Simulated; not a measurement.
# InGa3N4: a line through an energy map, part 2 of 2


DFT PBE, scalar-relativistic, plane waves, PAW. The steps go on from the part before.

### 8 Point (−0.490 Å, 0.490 Å)

Contents of input.yaml:

```yaml
crystal:
  lattice:
    - [3.303835499, 0.0, 0.0]
    - [-1.6519177495, 2.8612054721, 0.0]
    - [0.0, 0.0, 10.8318187026]
  atoms:
    - { symbol: In, position: [0.0, 0.0, 0.9983009302] }
    - { symbol: Ga, position: [0.6666666667, 0.3333333333, 0.2591836816] }
    - { symbol: Ga, position: [0.6666666667, 0.3333333333, 0.7380376391] }
    - { symbol: Ga, position: [0.0, 0.0, 0.4984868947] }
    - { symbol: "N", position: [0.5012456022, 0.2122367095, 0.1248296518] }
    - { symbol: "N", position: [0.6666666667, 0.3333333333, 0.5560911136] }
    - { symbol: "N", position: [0.0, 0.0, 0.3166202943] }
    - { symbol: "N", position: [0.0, 0.0, 0.7954878887] }
basis:
  ecutwfc: 420
kpoints:
  mp_grid: { grid: [12, 12, 4] }
hamiltonian:
  xc: pbe
  pseudopotentials: { kind: paw, paw: { folder: soft_1 } }
scf:
  occupations: { method: gaussian, width: 0.05 }
output:
  forces: true
  stress: true
  eigenvalues: true
```

On the command line:

```console
$ dft run input.yaml --threads 4 --pin off --max-ram 8192MiB --backend cpu --events-out ev --progress --plain --runs-dir out
```

Standard output:

```text
Warning: RAYON_NUM_THREADS=4 ignored (pool sized by the plan → 4); use --threads N
Engine: dft, aarch64-unknown-linux-gnu
Pseudopotentials: kind: paw
Pseudopotential: In, paw, valence charge 13, recommended cutoff 420 eV (normal), <dir>
Pseudopotential: Ga, paw, valence charge 13, recommended cutoff 420 eV (normal), <dir>
Pseudopotential: N, paw, valence charge 5, recommended cutoff 420 eV (normal), <dir>
Functional definition: PBE
  parameter kappa = 0.804
  parameter beta = 0.06672455060314922
  exchange = pbe_x(kappa = kappa, mu = beta*pi^2/3)
  correlation = pbe_c(beta = beta)
Crystal: 8 atoms, lattice volume = 102.393 Å³
Basis set: ecut = 420 eV, 2041 PW (Γ), exchange–correlation on 48×48×150 points (8 copies of the dense FFT grid, shifted against one another)
Bands: 44, of which v1, the nominal top of the filled ones, is band 36 counted from 1 (35 counted from 0)
Symmetry: 1 space group operations
Space group: P1 (ITA 1), of the structure as read, at distance tolerance 4.7e-5 Å
k-points: 292 of 576 (time reversal used)
Non-local potential: In, projectors of the file, l = 0: 2, l = 1: 2, l = 2: 2, l = 3: 1
Non-local potential: Ga, projectors of the file, l = 0: 2, l = 1: 2, l = 2: 3, l = 3: 1
Non-local potential: N, projectors of the file, l = 0: 2, l = 1: 2, l = 2: 1
PAW form: soft (Blöchl's): semilocal exchange-correlation on the pseudo side does not see the compensation charge
PAW one-centre angular grid: In, 590 points (default); XC on 64 Gauss nodes
PAW one-centre angular grid: Ga, 590 points (default); XC on 64 Gauss nodes
PAW one-centre angular grid: N, 110 points (default); XC on 64 Gauss nodes
Initial density: superposition of atomic densities (chi_scale 0.1, normalization cell, long waves kept (reshape's long-wave potential 0.85 eV rms))
Initial wavefunctions: pseudopotential atomic-orbital guess
Functional: x = pbe(κ = 0.804, μ = 0.2195149727645171), c = pbe(β = 0.06672455060314922)
SCF iter   1: F=—  HF=-18483.855844 eV  |F-HF|=—  |Δ(HF+E_count)|=         —  Δρ=9.94e-2  dr2=1.06e1  ethr=3.10e-3  ⟨swp⟩=5.7  Hψ=46695  notcnv=0  defer=8
preconditioner: auto → Resta (q_TF=auto, 2.573 Å⁻¹)  ε∞=4.9  [insulator: Δε(μ)=0.157 eV  Ē_g=15.759 eV  σ=0.050 eV  W_gap=0.97  n_scr=38 (ndim 8)  ℏωp=31.1 eV  f_vac=0.000  D(μ)=0.01/eV (n_scr^D=0)  ε∞_Penn≈4.9]
SCF iter   2: F=—  HF=-18481.871845 eV  |F-HF|=—  |Δ(HF+E_count)|=    1.98e0  Δρ=4.68e-2  dr2=2.38e0  ethr=3.10e-3  ⟨swp⟩=2.0  Hψ=26882  notcnv=0  defer=895
SCF iter   3: F=—  HF=-18481.353659 eV  |F-HF|=—  |Δ(HF+E_count)|=   5.18e-1  Δρ=9.88e-3  dr2=1.01e-1  ethr=3.10e-3  ⟨swp⟩=2.2  Hψ=18185  notcnv=0  defer=895
SCF iter   4: F=—  HF=-18481.353500 eV  |F-HF|=—  |Δ(HF+E_count)|=   1.59e-4  Δρ=4.93e-3  dr2=1.53e-2  ethr=1.40e-4  ⟨swp⟩=2.3  Hψ=27197  notcnv=0  defer=897
SCF iter   5: F=—  HF=-18481.343847 eV  |F-HF|=—  |Δ(HF+E_count)|=   9.65e-3  Δρ=1.52e-3  dr2=2.64e-3  ethr=2.13e-5  ⟨swp⟩=2.0  Hψ=23945  notcnv=0  defer=605
automatic band count: iteration 5 solves 43 bands in place of 44: the levels show a gap, and the empty bands left out lie too high to hold charge; the band table lists the bands solved (type scf.n_extra_bands for more)
SCF iter   6: F=—  HF=-18481.345414 eV  |F-HF|=—  |Δ(HF+E_count)|=   1.57e-3  Δρ=3.65e-4  dr2=1.32e-4  ethr=3.66e-6  ⟨swp⟩=2.0  Hψ=21746  notcnv=0  defer=605
SCF iter   7: F=—  HF=-18481.345484 eV  |F-HF|=—  |Δ(HF+E_count)|=   6.99e-5  Δρ=1.72e-4  dr2=2.08e-5  ethr=1.84e-7  ⟨swp⟩=2.0  Hψ=22463  notcnv=0  defer=605
SCF iter   8: F=—  HF=-18481.345525 eV  |F-HF|=—  |Δ(HF+E_count)|=   4.12e-5  Δρ=6.15e-5  dr2=3.82e-6  ethr=2.89e-8  ⟨swp⟩=2.0  Hψ=22536  notcnv=0  defer=605
SCF iter   9: F=—  HF=-18481.345530 eV  |F-HF|=—  |Δ(HF+E_count)|=   4.77e-6  Δρ=1.99e-5  dr2=4.77e-7  ethr=5.30e-9  ⟨swp⟩=2.0  Hψ=21690  notcnv=0  defer=605
SCF iter  10: F=-18481.345530 eV  HF=-18481.345530 eV  |F-HF|=2.18e-8  |Δ(HF+E_count)|=   4.94e-7  Δρ=4.74e-6  dr2=2.19e-8  ethr=1.39e-10  ⟨swp⟩=10.4  Hψ=57105  notcnv=0
SCF 1 converged in 10 iterations: F = -18481.345530 eV  dr2 = 2.19e-8
SCF converged after 10 iterations
Free energy (F): -18481.345530 eV
Harris-Foulkes:  -18481.345530 eV  (|F-HF|=2.18e-8)
Internal energy: -18481.345496 eV  (E = F + TS)
E sigma→0 (E₀):  -18481.345513 eV
Entropy (-TS):   -0.000034 eV (-0.004 meV/atom)
Fermi energy:    9.991660 eV
--- Per-component energies (eV) ---
  E_band       = -49.987351
  E_kinetic    = 1066.867790
  E_local      = -5793.326329  (includes V_loc(G=0)·N_el)
  E_nonlocal   = 199.647642
  E_hartree    = 3317.574698
  E_xc         = -567.770281
  E_vxc        = -555.412033  (∫ρ·V_xc dr)
  E_paw        = -10709.873049  (= ΣΔE_a)
  E_vpaw       = -1602.917947  (= ΣTr[D̂ρ^β])
  E_aug_tail   = 0.002944  (compensation charges beyond the density's cutoff)
  E_ewald      = -5994.468912
  E_smearing   = -0.000034  (= −TS)
  E_closure    = -0.000000  (closes the sum)
  Σ components = -18481.345530   (vs F -18481.345530, Δ=0.00e0)
--- Forces (eV/Å), atoms counted from 1 ---
  atom   1  In    -1.83462822    -0.81998877     1.03368863
  atom   2  Ga     2.92263322     2.97839383    12.66219497
  atom   3  Ga     0.01020815     0.00301193    -0.46507620
  atom   4  Ga    -0.00792005    -0.01361497    -0.61845196
  atom   5  N     -0.71141297    -1.85245061   -15.31236649
  atom   6  N     -0.00546490    -0.00305810     0.65780781
  atom   7  N     -0.35409827    -0.25238338     1.64400131
  atom   8  N     -0.01930255    -0.03989890     0.39820572
  max |Σ_I F_I| component: 1.44e-5 eV/Å
--- Stress (GPa, compression-positive) ---
        1.765003       3.517551       9.467050
        3.517550      -1.993374       7.892856
        9.467050       7.892856      29.608407
  P = ⅓ Tr σ = 9.7933 GPa (97.933 kbar)
--- Band table (eV; the first three rows and the last of 292) ---
  k-point 0: bands = ["-6.7729", "-6.3773", "-5.8886", "-5.1950", "-4.7855", "-4.7824", "-4.6980", "-4.6090", "-4.6059", "-4.5752", "-4.5636", "-4.4117", "-4.2789", "-4.1429", "-4.0721", "-4.0713", "-3.8840", "-3.8779", "-3.7099", "-3.6657", "-3.6234", "-3.5297", "-3.3972", "-2.0561", "2.1778", "4.9578", "5.4462", "7.8022", "7.8308", "8.4852", "8.5324", "8.6458", "8.8897", "9.0128", "9.6030", "9.7837", "10.0451", "12.3067", "12.6127", "13.4592", "15.6331", "17.5847", "18.2359"]
  k-point 1: bands = ["-6.7611", "-6.3978", "-5.8843", "-5.1971", "-4.7855", "-4.7824", "-4.6973", "-4.6112", "-4.6061", "-4.5752", "-4.5636", "-4.4123", "-4.2788", "-4.1294", "-4.0722", "-4.0714", "-3.8841", "-3.8781", "-3.7138", "-3.6773", "-3.6235", "-3.5289", "-3.3440", "-2.1306", "2.3978", "4.2051", "6.2467", "7.8101", "7.8312", "8.2509", "8.4431", "8.5415", "8.7678", "9.0101", "9.7031", "9.8182", "10.3720", "12.0391", "12.6215", "13.5661", "15.6415", "17.6769", "18.2452"]
  k-point 2: bands = ["-6.7480", "-6.4192", "-5.8803", "-5.1990", "-4.7854", "-4.7824", "-4.6965", "-4.6134", "-4.6063", "-4.5752", "-4.5636", "-4.4128", "-4.2787", "-4.1163", "-4.0722", "-4.0714", "-3.8843", "-3.8783", "-3.7193", "-3.6845", "-3.6235", "-3.5285", "-3.2878", "-2.2093", "2.7388", "3.6379", "6.9947", "7.5838", "7.8307", "7.8318", "8.3934", "8.5380", "8.7981", "9.0096", "9.7151", "9.8274", "10.7681", "11.7138", "12.6233", "13.6527", "15.6489", "17.7931", "18.2360"]
  k-point 291: bands = ["-6.4991", "-6.0368", "-5.5682", "-4.9641", "-4.7403", "-4.6953", "-4.6724", "-4.5807", "-4.5457", "-4.4821", "-4.4362", "-4.3685", "-4.2555", "-3.9733", "-3.9549", "-3.8597", "-3.8413", "-3.7280", "-3.6241", "-3.4394", "-3.0573", "-2.5767", "-2.2292", "-1.5124", "2.5269", "3.1905", "3.6333", "5.1156", "5.8197", "6.0011", "6.4667", "7.1962", "7.4112", "7.8958", "8.1711", "9.4083", "11.5274", "11.8105", "13.6632", "14.2001", "15.0370", "16.0822", "16.3557"]
```

Wall time 65 s (4 threads of Arm Neoverse N1, shared host); peak memory 1.1 GiB.

Energy on the map's scale: 3.65 eV.

### 9 Variant: mp_grid.shift [0.5, 0.5, 0.5]

Changes to input.yaml since step 8:

```diff
@@ -17,3 +17,3 @@
 kpoints:
-  mp_grid: { grid: [12, 12, 4] }
+  mp_grid: { grid: [12, 12, 4], shift: [0.5, 0.5, 0.5] }
 hamiltonian:
@@ -25,3 +25,3 @@
   forces: true
+  eigenvalues: true
   stress: true
-  eigenvalues: true
```

On the command line:

```console
$ dft run input.yaml --threads 4 --pin off --max-ram 8192MiB --backend cpu --events-out ev --progress --plain --runs-dir out
```

Standard output (excerpt; [...] marks lines left out):

```text
Warning: RAYON_NUM_THREADS=4 ignored (pool sized by the plan → 4); use --threads N
[...]
Pseudopotentials: kind: paw
Pseudopotential: In, paw, valence charge 13, recommended cutoff 420 eV (normal), <dir>
Pseudopotential: Ga, paw, valence charge 13, recommended cutoff 420 eV (normal), <dir>
Pseudopotential: N, paw, valence charge 5, recommended cutoff 420 eV (normal), <dir>
Functional definition: PBE
[...]
Crystal: 8 atoms, lattice volume = 102.393 Å³
Basis set: ecut = 420 eV, 2041 PW (Γ), exchange–correlation on 48×48×150 points (8 copies of the dense FFT grid, shifted against one another)
Bands: 44, of which v1, the nominal top of the filled ones, is band 36 counted from 1 (35 counted from 0)
Symmetry: 1 space group operations
Space group: P1 (ITA 1), of the structure as read, at distance tolerance 4.7e-5 Å
k-points: 288 of 576 (time reversal used)
[...]
SCF converged after 10 iterations
Free energy (F): -18481.345278 eV
[...]
E sigma→0 (E₀):  -18481.345276 eV
Entropy (-TS):   -0.000002 eV (-0.000 meV/atom)
Fermi energy:    10.026479 eV
[...]
--- Forces (eV/Å), atoms counted from 1 ---
  atom   1  In    -1.83554797    -0.82003407     1.03458761
  atom   2  Ga     2.92253012     2.97813944    12.66283825
  atom   3  Ga     0.01015328     0.00300828    -0.46579296
  atom   4  Ga    -0.00822263    -0.01356981    -0.61975451
  atom   5  N     -0.71082448    -1.85185521   -15.31357093
  atom   6  N     -0.00537317    -0.00291904     0.65887571
  atom   7  N     -0.35364451    -0.25296081     1.64494822
  atom   8  N     -0.01905697    -0.03979797     0.39787151
[...]
--- Stress (GPa, compression-positive) ---
        1.767430       3.519621       9.465890
        3.519621      -2.001210       7.891929
        9.465890       7.891929      29.606476
  P = ⅓ Tr σ = 9.7909 GPa (97.909 kbar)
--- Band table (eV; the first three rows and the last of 288) ---
[...]
```

Wall time 65 s (4 threads of Arm Neoverse N1, shared host); peak memory 1.1 GiB.

```csv
run,ending,energy change,pressure (GPa),gap (eV),force (eV/Å),cycles,time
step 8,converged,0,9.8,0.12,15.44,10,65 s
variant,converged,0.0 meV/atom,9.8,0.21,15.44,10,65 s
```

Changing the k-point mesh moves the energy by 0.0 meV/atom, and the gap on the mesh goes from 0.12 to 0.21 eV. The energy is not variational in the mesh, so the sign tells nothing. A gap read on a mesh depends on which points the mesh holds, and a coarse mesh shifts the density too.

### 10 What came out

This closing draws on all 2 parts.

```
shift of N5 along [0 0 1] (Å)  step  energy (eV)  slope (eV per Å)  pressure (GPa)  band gap on the k-mesh (eV)  largest force on an atom (eV/Å)
                       −0.490     3         7.53             −11.3            24.3                         0.09                             35.6
                       −0.245     4         4.69             −11.1            15.8                         0.37                             25.6
                        0.000     5         2.45              −6.5             8.1                         0.42                             14.7
                        0.245     6         1.77               1.5             4.8                         0.20                              5.9
                        0.490     8         3.65              15.3             9.8                         0.12                             15.4
```

Energies count from the relaxed crystal. Slopes come from the forces (and the stress, where the cell changes), not from differences of energies.

```csv
run,outcome
"step 7, run with xc pbesol, dr2_threshold 1.0e-08 (against step 6)",converged; the pressure goes from 4.8 to -0.7 GPa; the gap on the mesh goes from 0.20 to 0.17 eV
"step 9, run with mp_grid.shift [0.5, 0.5, 0.5] (against step 8)",0.0 meV/atom; the gap on the mesh goes from 0.12 to 0.21 eV
```

**Reading.** The lowest point of the line is at 0.245 Å, 1.77 eV from the zero. Energies and slopes round the minimum, fitted together, put the minimum at 0.2058 Å, with a curvature of about 38 eV per Å². The highest point computed, at −0.490 Å, lies 5.77 eV above the lowest. This is one cut through a surface in two coordinates; the map's lowest point lies off it. The host is rigid and the atom is kept to this plane, so wells and barriers of the map are not those of diffusion. The gap on the mesh closes on part of the grid. Where forces pass 15 eV/Å atoms stand far too close, the PAW spheres overlap strongly and those numbers are rough.

The gaps are Kohn-Sham values of a semilocal functional, not quasiparticle or optical gaps. Such gaps usually fall short of the measured ones.
